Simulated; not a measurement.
**TiTe2: a two-dimensional strain map**

This session takes TiTe2 and sets out to map the energy over biaxial and axial strain.

Program: an electronic-structure code. Level of theory: DFT PBE, scalar-relativistic, plane waves, PAW. These are calculated values, not measurements.

### 1 The starting structure

The structure is trigonal, space group P-3m1 (No. 164). The conventional cell has a = 3.777 Å, b = 3.777 Å, c = 6.498 Å, α = 90.00°, β = 90.00°, γ = 120.00°. Ti (site symmetry -3m) is surrounded by 6 Te at 2.77 Å. Te (site symmetry 3m) has 3 Ti at 2.77 Å in its first shell of neighbours.

As a file:

```
CELL_PARAMETERS angstrom
3.77700 0.00000 0.00000
-1.88850 3.27098 0.00000
0.00000 0.00000 6.49800
ATOMIC_POSITIONS crystal
Ti 0.00000 0.00000 0.00000
Te 0.66667 0.33333 0.26280
Te 0.33333 0.66667 0.73720
```

The cell is taken as given, not relaxed at this level.

### 2 Zero of energy

Reference values: F = -16461.6789 eV; pressure 0.93 GPa; largest force 0.030 eV/Å; gap on the mesh none (metal). It was computed beforehand with the settings of the runs below.

### 3 Setting up a two-dimensional strain map

The cell is strained by p along both x and y and by q along z, with fractional coordinates fixed.

### 4 Point p = -0.050, q = -0.050

Contents of input.yaml:

```yaml
crystal:
  lattice:
    - [3.5881508432, 0.0, 0.0]
    - [-1.7940754216, 3.1074297828, 0.0]
    - [0.0, 0.0, 6.1731]
  atoms:
    - { symbol: Ti, position: [0.0, 0.0, 0.0] }
    - { symbol: Te, position: [0.6666666667, 0.3333333333, 0.2628] }
    - { symbol: Te, position: [0.3333333333, 0.6666666667, 0.7372] }
basis:
  ecutwfc: 420
kpoints:
  mp_grid: { grid: [12, 12, 8] }
hamiltonian:
  xc: pbe
scf:
  occupations: { method: gaussian, width: 0.15 }
output:
  forces: true
  stress: true
  eigenvalues: true
```

Run with:

```console
> dft run input.yaml --threads 1 --pin off --max-ram 2560MiB --backend cpu --events-out ev --progress --plain --runs-dir out
```

What it wrote, shortened:

```text
Warning: RAYON_NUM_THREADS=1 ignored (pool sized by the plan → 1); use --threads N
[...]
Pseudopotentials: kind: paw
Pseudopotential: Ti, paw, valence charge 12, recommended cutoff 420 eV (normal), Ti.paw
Pseudopotential: Te, paw, valence charge 16, recommended cutoff 420 eV (normal), Te.paw
Functional definition: PBE
[...]
Crystal: 3 atoms, lattice volume = 68.830 Å³
Basis set: ecut = 420 eV, 1299 PW (Γ), exchange–correlation on 48×48×90 points (8 copies of the dense FFT grid, shifted against one another)
Bands: 27, of which v1, the nominal top of the filled ones, is band 22 counted from 1 (21 counted from 0)
Symmetry: 12 space group operations
Space group: P-3m1 (ITA 164), of the structure as read, at distance tolerance 4.1e-5 Å
[...]
SCF iter   7: F=-16461.180926 eV  HF=-16461.180926 eV  |F-HF|=1.25e-8  |Δ(HF+E_count)|=   4.04e-8  Δρ=3.50e-6  dr2=1.82e-8  ethr=2.27e-10  ⟨swp⟩=6.6  Hψ=13925  notcnv=0
[...]
SCF converged after 7 iterations
Free energy (F): -16461.180926 eV
[...]
E sigma→0 (E₀):  -16461.173317 eV
Entropy (-TS):   -0.015217 eV (-5.072 meV/atom)
Fermi energy:    12.803998 eV
[...]
--- Forces (eV/Å), atoms counted from 1 ---
  atom   1  Ti     0.00000000     0.00000000     0.00000000
  atom   2  Te     0.00000000     0.00000000     1.61418419
  atom   3  Te    -0.00000000    -0.00000000    -1.61418419
[...]
--- Stress (GPa, compression-positive) ---
       13.879242      -0.000000       0.000000
       -0.000000      13.879242      -0.000000
        0.000000       0.000000      16.299385
  P = ⅓ Tr σ = 14.6860 GPa (146.860 kbar)
--- Band table (eV; the first three rows and the last of 131) ---
[...]
```

Run time: 7.9 s. Hardware: 1 thread of Oxide Virtual Turin-like (Zen 5), shared host; peak memory 0.52 GiB.

### 5 At p = -0.050, q = 0.000

Edit input.yaml of step 4 so:

```diff
@@ -4,3 +4,3 @@
     - [-1.7940754216, 3.1074297828, 0.0]
-    - [0.0, 0.0, 6.1731]
+    - [0.0, 0.0, 6.498]
   atoms:
```

Run with:

```console
> dft run input.yaml --threads 1 --pin off --max-ram 2560MiB --backend cpu --events-out ev --progress --plain --runs-dir out
```

What it wrote, shortened:

```text
[...]
SCF converged after 7 iterations
Free energy (F): -16461.455725 eV
[...]
E sigma→0 (E₀):  -16461.448589 eV
Entropy (-TS):   -0.014271 eV (-4.757 meV/atom)
Fermi energy:    11.925634 eV
[...]
--- Forces (eV/Å), atoms counted from 1 ---
  atom   1  Ti    -0.00000000     0.00000000     0.00000000
  atom   2  Te     0.00000000    -0.00000000     0.80424763
  atom   3  Te    -0.00000000     0.00000000    -0.80424763
[...]
--- Stress (GPa, compression-positive) ---
        9.256325      -0.000000       0.000000
       -0.000000       9.256325      -0.000000
        0.000000      -0.000000       8.284080
  P = ⅓ Tr σ = 8.9322 GPa (89.322 kbar)
--- Band table (eV; the first three rows and the last of 131) ---
[...]
```

Wall time 6.8 s (1 thread of Oxide Virtual Turin-like (Zen 5), shared host); peak memory 0.53 GiB.

### 6 p = -0.050, q = 0.050

Edit input.yaml of step 5 so:

```diff
@@ -4,3 +4,3 @@
     - [-1.7940754216, 3.1074297828, 0.0]
-    - [0.0, 0.0, 6.498]
+    - [0.0, 0.0, 6.8229]
   atoms:
@@ -21 +21,5 @@
   eigenvalues: true
+  write_density: true
+  write_potential: true
+  elf: true
+  volumetric_format: npy
```

Run with:

```console
> dft run input.yaml --threads 1 --pin off --max-ram 2560MiB --backend cpu --events-out ev --progress --plain --runs-dir out
```

What it wrote, shortened:

```text
[...]
SCF converged after 6 iterations
Free energy (F): -16461.569908 eV
[...]
E sigma→0 (E₀):  -16461.561652 eV
Entropy (-TS):   -0.016513 eV (-5.504 meV/atom)
Fermi energy:    11.156674 eV
[...]
--- Forces (eV/Å), atoms counted from 1 ---
  atom   1  Ti     0.00000000     0.00000000     0.00000000
  atom   2  Te     0.00000000     0.00000000     0.06313032
  atom   3  Te    -0.00000000    -0.00000000    -0.06313032
[...]
--- Stress (GPa, compression-positive) ---
        5.571604      -0.000000       0.000000
       -0.000000       5.571604       0.000000
        0.000000       0.000000       2.041059
  P = ⅓ Tr σ = 4.3948 GPa (43.948 kbar)
--- Band table (eV; the first three rows and the last of 131) ---
[... band rows left out ...]
[...]
```

Wall time 10 s (1 thread of Oxide Virtual Turin-like (Zen 5), shared host); peak memory 0.53 GiB.

Density in a lattice plane of the grid's cell (edges 3.59 and 6.82 Å, at 0.000 of the third edge), which holds Ti.

Ten even steps from '0' (0.02 e/Å³) to '9' (10.20 e/Å³):
```
752000000025
210000000001
000000000000
000000000000
000000000000
000000000000
000000000000
000000000000
000000000000
000000000000
000000000000
000000000000
000000000000
000000000000
000000000000
000000000000
000000000000
210000000001
752000000025
983000000038
```
Columns run along the first of these edges and rows up along the second, over one cell in 12 and 20 even steps from the bottom left corner. Atoms in the plane (fractional): Ti at (0.00, 0.00).

ELF in the same plane.

Ten even steps from ' ' (0.00) to '@' (0.64):
```
++%%@@--::==**==::--@@%%
##**==::++%%%%%%++::==**
....::**@@@@@@@@@@**::..
..::++%%@@%%%%%%@@%%++::
::--**%%@@%%##%%@@%%**--
::::++%%@@%%%%%%@@%%++::
....--##@@@@@@@@@@##--..
    ::==##@@@@@@##==::  
      ..--======--..    
        ..........      
      ..--======--..    
    ::==##@@@@@@##==::  
....--##@@@@@@@@@@##--..
::::++%%@@%%%%%%@@%%++::
::--**%%@@%%##%%@@%%**--
..::++%%@@%%%%%%@@%%++::
....::**@@@@@@@@@@**::..
##**==::++%%%%%%++::==**
++%%@@--::==**==::--@@%%
  ==@@--..--==--..--@@==
```
Columns run along the first of these edges and rows up along the second, over one cell in 12 and 20 even steps from the bottom left corner. Atoms in the plane (fractional): Ti at (0.00, 0.00).

Both are smooth fields of the valence electrons: close to the nuclei they are not physical.

Outside the cores ELF peaks at 0.76 beside Te, off the lines to its neighbours, 1.3 Å from Te; 0.66 on the Te–Ti line, 1.3 Å from Te.

### 7 Point p = 0.000, q = -0.050

Edit input.yaml of step 6 so:

```diff
@@ -2,5 +2,5 @@
   lattice:
-    - [3.5881508432, 0.0, 0.0]
-    - [-1.7940754216, 3.1074297828, 0.0]
-    - [0.0, 0.0, 6.8229]
+    - [3.7770008876, 0.0, 0.0]
+    - [-1.8885004438, 3.2709787188, 0.0]
+    - [0.0, 0.0, 6.1731]
   atoms:
```

Run with:

```console
> dft run input.yaml --threads 1 --pin off --max-ram 2560MiB --backend cpu --events-out ev --progress --plain --runs-dir out
```

What it wrote, shortened:

```text
[...]
SCF converged after 8 iterations
Free energy (F): -16461.569212 eV
[...]
E sigma→0 (E₀):  -16461.561245 eV
Entropy (-TS):   -0.015935 eV (-5.312 meV/atom)
Fermi energy:    11.124624 eV
[...]
--- Forces (eV/Å), atoms counted from 1 ---
  atom   1  Ti    -0.00000000     0.00000000     0.00000000
  atom   2  Te    -0.00000000    -0.00000000     0.65465578
  atom   3  Te     0.00000000     0.00000000    -0.65465578
[...]
--- Stress (GPa, compression-positive) ---
        3.673567       0.000000      -0.000000
       -0.000000       3.673567      -0.000000
       -0.000000      -0.000000       7.398314
  P = ⅓ Tr σ = 4.9151 GPa (49.151 kbar)
--- Band table (eV; the first three rows and the last of 131) ---
[... band rows left out ...]
[...]
```

It took 12 s on 1 thread of Oxide Virtual Turin-like (Zen 5), shared host; peak memory 0.54 GiB.

Density in a lattice plane of the grid's cell (edges 3.78 and 6.17 Å, at 0.000 of the third edge), which holds Ti.

Ten even steps from ' ' (0.02 e/Å³) to '@' (10.20 e/Å³):
```
%%**--                  --**
--::..                  ..::
                            
                            
                            
                            
                            
                            
                            
                            
                            
                            
                            
                            
                            
                            
                            
--::..                  ..::
%%**--                  --**
@@%%==                  ==%%
```
Columns run along the first of these edges and rows up along the second, over one cell in 14 and 20 even steps from the bottom left corner. Atoms in the plane (fractional): Ti at (0.00, 0.00).

ELF in the same plane.

Ten even steps from '0' (0.00) to '9' (0.65):
```
47941356531497
88623688863268
22237999997322
01369998999631
12489988899842
12479988899742
11358999998531
00135788875310
00012344432100
00001222221000
00012344432100
00135788875310
11358999998531
12479988899742
12489988899842
01369998999631
22237999997322
88623688863268
47941356531497
03951234321593
```
Columns run along the first of these edges and rows up along the second, over one cell in 14 and 20 even steps from the bottom left corner. Atoms in the plane (fractional): Ti at (0.00, 0.00).

Both are smooth fields of the valence electrons: close to the nuclei they are not physical.

Maxima of ELF outside the ion cores: 0.71 beside Te, off the lines to its neighbours, 1.4 Å from Te.

### 8 p = 0.000, q = 0.050

Edit input.yaml of step 7 so:

```diff
@@ -4,3 +4,3 @@
     - [-1.8885004438, 3.2709787188, 0.0]
-    - [0.0, 0.0, 6.1731]
+    - [0.0, 0.0, 6.8229]
   atoms:
```

Run with:

```console
> dft run input.yaml --threads 1 --pin off --max-ram 2560MiB --backend cpu --events-out ev --progress --plain --runs-dir out
```

What it wrote, shortened:

```text
[...]
SCF converged after 6 iterations
Free energy (F): -16461.656217 eV
[...]
E sigma→0 (E₀):  -16461.648669 eV
Entropy (-TS):   -0.015096 eV (-5.032 meV/atom)
Fermi energy:    9.558417 eV
[...]
--- Forces (eV/Å), atoms counted from 1 ---
  atom   1  Ti     0.00000000     0.00000000     0.00000000
  atom   2  Te     0.00000000    -0.00000000    -0.56372041
  atom   3  Te     0.00000000     0.00000000     0.56372041
[...]
--- Stress (GPa, compression-positive) ---
       -1.611908      -0.000000      -0.000000
        0.000000      -1.611908      -0.000000
        0.000000      -0.000000      -3.213030
  P = ⅓ Tr σ = -2.1456 GPa (-21.456 kbar)
--- Band table (eV; the first three rows and the last of 131) ---
[... band rows left out ...]
[...]
```

Wall time 10 s (1 thread of Oxide Virtual Turin-like (Zen 5), shared host); peak memory 0.55 GiB.

Density in a lattice plane of the grid's cell (edges 3.78 and 6.82 Å, at 0.000 of the third edge), which holds Ti.

Ten even steps from ' ' (0.01 e/Å³) to '@' (10.17 e/Å³):
```
##**::                  ::**
::..                      ..
                            
                            
                            
                            
                            
                            
                            
                            
                            
                            
                            
                            
                            
                            
                            
::..                      ..
##**::                  ::**
@@%%==                  ==%%
```
Columns run along the first of these edges and rows up along the second, over one cell in 14 and 20 even steps from the bottom left corner. Atoms in the plane (fractional): Ti at (0.00, 0.00).

ELF in the same plane.

Values, 12 rows by 6 columns:
```
0.59 0.38 0.28 0.51 0.28 0.38
0.06 0.21 0.64 0.62 0.64 0.21
0.14 0.38 0.62 0.54 0.62 0.38
0.08 0.25 0.61 0.62 0.61 0.25
0.02 0.09 0.37 0.51 0.37 0.09
0.01 0.02 0.08 0.11 0.08 0.02
0.02 0.09 0.37 0.51 0.37 0.09
0.08 0.25 0.61 0.62 0.61 0.25
0.14 0.38 0.62 0.54 0.62 0.38
0.06 0.21 0.64 0.62 0.64 0.21
0.59 0.38 0.28 0.51 0.28 0.38
0.00 0.60 0.08 0.27 0.08 0.60
```
Columns run along the first of these edges and rows up along the second, over one cell in 6 and 12 even steps from the bottom left corner. Atoms in the plane (fractional): Ti at (0.00, 0.00).

Both are smooth fields of the valence electrons: close to the nuclei they are not physical.

The highest ELF values outside the cores: 0.76 beside Te, off the lines to its neighbours, 1.3 Å from Te; 0.70 on the Te–Ti line, 1.3 Å from Te.

### 9 At p = 0.050, q = -0.050

Edit input.yaml of step 8 so:

```diff
@@ -2,5 +2,5 @@
   lattice:
-    - [3.7770008876, 0.0, 0.0]
-    - [-1.8885004438, 3.2709787188, 0.0]
-    - [0.0, 0.0, 6.8229]
+    - [3.965850932, 0.0, 0.0]
+    - [-1.982925466, 3.4345276547, 0.0]
+    - [0.0, 0.0, 6.1731]
   atoms:
@@ -21,5 +21 @@
   eigenvalues: true
-  write_density: true
-  write_potential: true
-  elf: true
-  volumetric_format: npy
```

Run with:

```console
> dft run input.yaml --threads 1 --pin off --max-ram 2560MiB --backend cpu --events-out ev --progress --plain --runs-dir out
```

What it wrote, shortened:

```text
Warning: RAYON_NUM_THREADS=1 ignored (pool sized by the plan → 1); use --threads N
[...]
Pseudopotentials: kind: paw
Pseudopotential: Ti, paw, valence charge 12, recommended cutoff 420 eV (normal), Ti.paw
Pseudopotential: Te, paw, valence charge 16, recommended cutoff 420 eV (normal), Te.paw
Functional definition: PBE
[...]
Crystal: 3 atoms, lattice volume = 84.083 Å³
[...]
Fermi energy:    9.669289 eV
[...]
--- Forces (eV/Å), atoms counted from 1 ---
  atom   1  Ti     0.00000000    -0.00000000     0.00000000
  atom   2  Te    -0.00000000     0.00000000    -0.04342647
  atom   3  Te     0.00000000    -0.00000000     0.04342647
[...]
--- Stress (GPa, compression-positive) ---
       -3.006755       0.000000      -0.000000
        0.000000      -3.006755       0.000000
       -0.000000      -0.000000       1.813836
  P = ⅓ Tr σ = -1.3999 GPa (-13.999 kbar)
--- Band table (eV; the first three rows and the last of 131) ---
[... band rows left out ...]
[...]
```

Run time: 13 s. Hardware: 1 thread of Oxide Virtual Turin-like (Zen 5), shared host; peak memory 0.56 GiB.

[end of part 1 of 3]
